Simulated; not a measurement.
**BaO: stress in a strained cell**

Aim: deform BaO (equal xy, yz and zx engineering shear strains of -2 %) and compute stress, forces and field gradients with LAPW, PAW and all-electron datasets made for the crystal.

Computed with an electronic-structure code (DFT LDA, scalar-relativistic, unless a step's input says otherwise).

**1. Starting point**

The structure is cubic, space group Fm-3m (No. 225). Conventional cell: a = 5.500 Å, b = 5.500 Å, c = 5.500 Å, α = 90.00°, β = 90.00°, γ = 90.00°. Ba (site symmetry m-3m) is surrounded by 6 O at 2.75 Å. Around O (site symmetry m-3m) lie 6 Ba at 2.75 Å.

Coordinates:

```
Ba O
1.0
     0.00000    2.75000    2.75000
     2.75000    0.00000    2.75000
     2.75000    2.75000    0.00000
Ba O
1 1
Cartesian
  0.0000 0.0000 0.0000
  2.7500 2.7500 2.7500
```

Atoms are numbered in the order of the input: Ba1, O2.

**2. After the deformation**

Space group Fm-3m before, R-3m after.

**3. LAPW, all electrons**

Input file input.yaml:

```yaml
crystal:
  lattice:
    - [-0.055, 2.7225, 2.7225]
    - [2.7225, -0.055, 2.7225]
    - [2.7225, 2.7225, -0.055]
  atoms:
    - { symbol: Ba, position: [0.0, 0.0, 0.0] }
    - { symbol: O, position: [0.5, 0.5, 0.5] }
kpoints:
  mp_grid: { grid: [8, 8, 8] }
  band_path:
    path:
      - [0.0, 0.0, 0.0]
      - [0.5, 0.5, 0.5]
      - [0.2551801333, 0.5, 0.7448198667]
      - [-0.2551801333, 0.2551801333, 0.5]
      - [0.0, 0.0, 0.5]
      - [0.0, 0.0, 0.0]
      - [-0.3775900666, 0.0, 0.3775900666]
      - [0.0, 0.3775900666, 0.6224099334]
      - [0.0, 0.5, 0.5]
    npoints: 5
scf:
  occupations: { method: fermi_dirac, width: 0.02 }
hamiltonian:
  xc: lda
  pseudopotentials: { kind: all_electron, lapw: { basis_error: 0.0005 } }
output:
  forces: true
  stress: true
  eigenvalues: true
```

Command:

```sh
$ dft run input.yaml --threads 1 --pin off --max-ram 3072MiB --backend cpu --events-out ev --progress --plain --runs-dir out
```

What it wrote (excerpt; [...] marks lines left out):

```text
LAPW: plane waves up to 7.512 Å⁻¹, error target 5.0e-4 eV per atom; small_component_spin mean_spin; O in spheres of 1.297 Å, 6 of its electrons in bands, Dirac shells []; Ba in spheres of 1.454 Å, 28 of its electrons in bands, Dirac shells []
[...]
Pseudopotentials: kind: all_electron
Pseudopotential: Ba, LAPW, valence charge 28, Koelling and Harmon's equation, gaussian nucleus
Pseudopotential: O, LAPW, valence charge 6, Koelling and Harmon's equation, gaussian nucleus
Functional definition: SPW92
[...]
Crystal: 2 atoms, lattice volume = 41.581 Å³
Basis set: ecut = 214.98942777919197 eV, 307 PW (Γ), exchange–correlation at level 2
Bands: 21, of which v1, the nominal top of the filled ones, is band 17 counted from 1 (16 counted from 0)
Symmetry: 12 space group operations
Space group: R-3m (ITA 166), of the structure as read, at distance tolerance 3.5e-5 Å
k-points: 65 of 512
[...]
SCF iter   1: F=—  HF=-223243.956000 eV  |F-HF|=—  |Δ(HF+E_count)|=         —  Δρ=6.32e-2  dr2=2.91e0  ethr=8.56e-3  ⟨swp⟩=2.0  Hψ=9273  notcnv=0
[...]
the basis was enlarged: its passes take 151.7 KiB over the memory plan, 1 of 1 planned eigensolver slots
[...]
SCF iter   9: F=-223241.503086 eV  HF=-223241.503086 eV  |F-HF|=1.46e-10  |Δ(HF+E_count)|=   3.73e-8  Δρ=7.39e-7  dr2=2.91e-10  ethr=1.70e-10  ⟨swp⟩=3.0  Hψ=4519  notcnv=0
[...]
NSCF: frozen V_eff on 41 k-points
SCF converged after 9 iterations
Free energy (F): -223241.503086 eV
[...]
E sigma→0 (E₀):  -223241.503086 eV
Fermi energy:    12.211142 eV
[...]
--- Forces (eV/Å), atoms counted from 1 ---
  atom   1  Ba    -0.00000000    -0.00000000     0.00000000
  atom   2  O      0.00000000    -0.00000000    -0.00000000
[...]
--- Stress (GPa, compression-positive) ---
       -2.876274       0.674378       0.674378
        0.674378      -2.876274       0.674378
        0.674378       0.674378      -2.876274
  P = ⅓ Tr σ = -2.8763 GPa (-28.763 kbar)
--- Band table (eV; the first three rows and the last of 65) ---
  k-point 0: bands = ["-223.1819", "-160.5709", "-160.5647", "-160.5647", "-69.7124", "-69.7082", "-69.7082", "-69.6974", "-69.6974", "-14.4539", "-3.4730", "1.1242", "1.1242", "1.1815", "10.7659", "10.7659", "10.7920", "14.7427", "15.8319", "15.8319", "16.2373"]
[...]
```

Run time: 9.2 s. Hardware: 1 thread of Intel Xeon 6975P-C (Granite Rapids), shared host; peak memory 0.37 GiB.

In short: pressure -2.88 GPa; gap 1.83 eV, direct at F.

**4. PAW with frozen cores**

Input file input.yaml:

```yaml
crystal:
  lattice:
    - [-0.055, 2.7225, 2.7225]
    - [2.7225, -0.055, 2.7225]
    - [2.7225, 2.7225, -0.055]
  atoms:
    - { symbol: Ba, position: [0.0, 0.0, 0.0] }
    - { symbol: O, position: [0.5, 0.5, 0.5] }
kpoints:
  mp_grid: { grid: [8, 8, 8] }
scf:
  occupations: { method: fermi_dirac, width: 0.02 }
hamiltonian:
  xc: lda
  pseudopotentials: { kind: paw }
output:
  forces: true
  stress: true
  eigenvalues: true
  efg: { contact_densities: true }
```

Command:

```sh
$ dft run input.yaml --threads 1 --pin off --max-ram 3072MiB --backend cpu --events-out ev --progress --plain --runs-dir out
```

What it wrote (excerpt; [...] marks lines left out):

```text
Ba: output.efg is read without spin–orbit coupling, which moves field gradients at and beside such atoms by some per cent and up to a factor of two; PAW files take it under magnetization.noncollinear and magnetization.spin_orbit
[...]
Pseudopotentials: kind: paw
Pseudopotential: Ba, paw, valence charge 10, recommended cutoff 420 eV (normal)
Pseudopotential: O, paw, valence charge 6, recommended cutoff 420 eV (normal)
[... 1 set-up line as earlier in the session ...]
[...]
Crystal: 2 atoms, lattice volume = 41.581 Å³
Basis set: ecut = 420 eV, 845 PW (Γ)
Bands: 12, of which v1, the nominal top of the filled ones, is band 8 counted from 1 (7 counted from 0)
[... 2 set-up lines as earlier in the session ...]
k-points: 65 of 512
[...]
Fermi energy:    9.402991 eV
[...]
--- Forces (eV/Å), atoms counted from 1 ---
  atom   1  Ba     0.00000000     0.00000000     0.00000000
  atom   2  O     -0.00000000     0.00000000    -0.00000000
[...]
--- Stress (GPa, compression-positive) ---
       -2.892007       0.675616       0.675616
        0.675616      -2.892007       0.675616
        0.675616       0.675616      -2.892007
  P = ⅓ Tr σ = -2.8920 GPa (-28.920 kbar)
--- PAW observables at the nuclei: V_zz in 10²¹ V/m², potentials from the cell's mean, atoms counted from 1 ---
  atom   1  Ba V_zz =    +2.839042   η = 0.0000   by run symmetry: allowed
            electrostatic potential = -9626.557627 V   contact ρ = 2057499.255133 e/Å³
  atom   2  O  V_zz =    -0.068693   η = 0.0000   by run symmetry: allowed
            electrostatic potential = -627.405112 V   contact ρ = 2126.084548 e/Å³
--- Band table (eV; the first three rows and the last of 65) ---
  k-point 0: bands = ["-17.2627", "-6.2823", "-1.6841", "-1.6841", "-1.6272", "7.9567", "7.9567", "7.9835", "11.9331", "13.0245", "13.0245", "13.4297"]
[...]
```

Wall time 2.8 s (1 thread of Intel Xeon 6975P-C (Granite Rapids), shared host); peak memory 0.4 GiB.

This run gives: pressure -2.89 GPa; gap on the k mesh 1.83 eV; Vzz Ba1 2.84 (η = 0.00), O2 -0.07 (η = 0.00) (10²¹ V/m²).

**5. Datasets made for this crystal**

input.yaml: that of step 4 with these lines changed.

```diff
@@ -14,3 +14,3 @@
   xc: lda
-  pseudopotentials: { kind: paw }
+  pseudopotentials: { kind: all_electron, datasets: crystal }
 output:
```

Command:

```sh
$ dft run input.yaml --threads 1 --pin off --max-ram 3072MiB --backend cpu --events-out ev --progress --plain --runs-dir out
```

What it wrote (excerpt; [...] marks lines left out):

```text
[...]
Ba: output.efg is read without spin–orbit coupling, which moves field gradients at and beside such atoms by some per cent and up to a factor of two; PAW files take it under magnetization.noncollinear and magnetization.spin_orbit
[...]
[... 1 set-up line as earlier in the session ...]
Pseudopotential: Ba, paw, valence charge 10, recommended cutoff 320 eV (normal), Koelling and Harmon's equation, gaussian nucleus
Pseudopotential: O, paw, valence charge 6, recommended cutoff 320 eV (normal), Koelling and Harmon's equation, gaussian nucleus
[... 1 set-up line as earlier in the session ...]
[...]
Crystal: 2 atoms, lattice volume = 41.581 Å³
Basis set: ecut = 320 eV, 537 PW (Γ)
Bands: 12, of which v1, the nominal top of the filled ones, is band 8 counted from 1 (7 counted from 0)
[... 2 set-up lines as earlier in the session ...]
k-points: 65 of 512
[...]
--- Forces (eV/Å), atoms counted from 1 ---
  atom   1  Ba    -0.00000000    -0.00000000     0.00000000
  atom   2  O      0.00000000     0.00000000     0.00000000
[...]
--- Stress (GPa, compression-positive) ---
       -2.877761       0.674368       0.674368
        0.674368      -2.877761       0.674368
        0.674368       0.674368      -2.877761
  P = ⅓ Tr σ = -2.8778 GPa (-28.778 kbar)
--- PAW observables at the nuclei: V_zz in 10²¹ V/m², potentials from the cell's mean, atoms counted from 1 ---
  atom   1  Ba V_zz =    +2.873874   η = 0.0000   by run symmetry: allowed
            electrostatic potential = -9621.527875 V   contact ρ = 2057084.755116 e/Å³
  atom   2  O  V_zz =    -0.066597   η = 0.0000   by run symmetry: allowed
            electrostatic potential = -625.406204 V   contact ρ = 2126.602451 e/Å³
--- Band table (eV; the first three rows and the last of 65) ---
  k-point 0: bands = ["-14.4539", "-3.4730", "1.1242", "1.1242", "1.1815", "10.7659", "10.7659", "10.7920", "14.7427", "15.8319"]
[...]
```

It took 6.6 s on 1 thread of Intel Xeon 6975P-C (Granite Rapids), shared host; peak memory 0.52 GiB.

Result: pressure -2.88 GPa; gap on the k mesh 1.83 eV; Vzz Ba1 2.87 (η = 0.00), O2 -0.07 (η = 0.00) (10²¹ V/m²).

**6. Side by side**

Stress (GPa, compression positive):

```csv
method,xx,yy,zz,yz,xz,xy
LAPW,-2.88,-2.88,-2.88,0.67,0.67,0.67
PAW,-2.89,-2.89,-2.89,0.68,0.68,0.68
crystal datasets,-2.88,-2.88,-2.88,0.67,0.67,0.67
```

| method | pressure (GPa) | gap on the k mesh (eV) | Vzz Ba1 (10²¹ V/m²) | Vzz O2 (10²¹ V/m²) | SCF cycles, all passes |
| --- | --- | --- | --- | --- | --- |
| LAPW | -2.88 | 1.83 | – | – | 9 |
| PAW | -2.89 | 1.83 | 2.84 | -0.07 | 6 |
| crystal datasets | -2.88 | 1.83 | 2.87 | -0.07 | 11 |

**7. Results**

| quantity | value |
| --- | --- |
| pressure | LAPW -2.88, PAW -2.89, crystal datasets -2.88 GPa |
| largest shear or deviatoric stress (LAPW) | 0.67 GPa |

**Reading.** The largest part of the stress beyond the pressure is 0.67 GPa in size; the atoms are carried along and not relaxed. No run of the undeformed cell stands beside it, so the pressure holds what the given cell had before the change. PAW: stress within 0.02 GPa of LAPW. Crystal datasets: stress within 0.01 GPa of LAPW. Spin-orbit coupling is left out, though the cell holds Ba; in elements this heavy it can shift bands and gaps by tenths of an eV.

These are semilocal Kohn-Sham gaps, which aren't the measured quantity. Such gaps usually fall short of the measured ones.
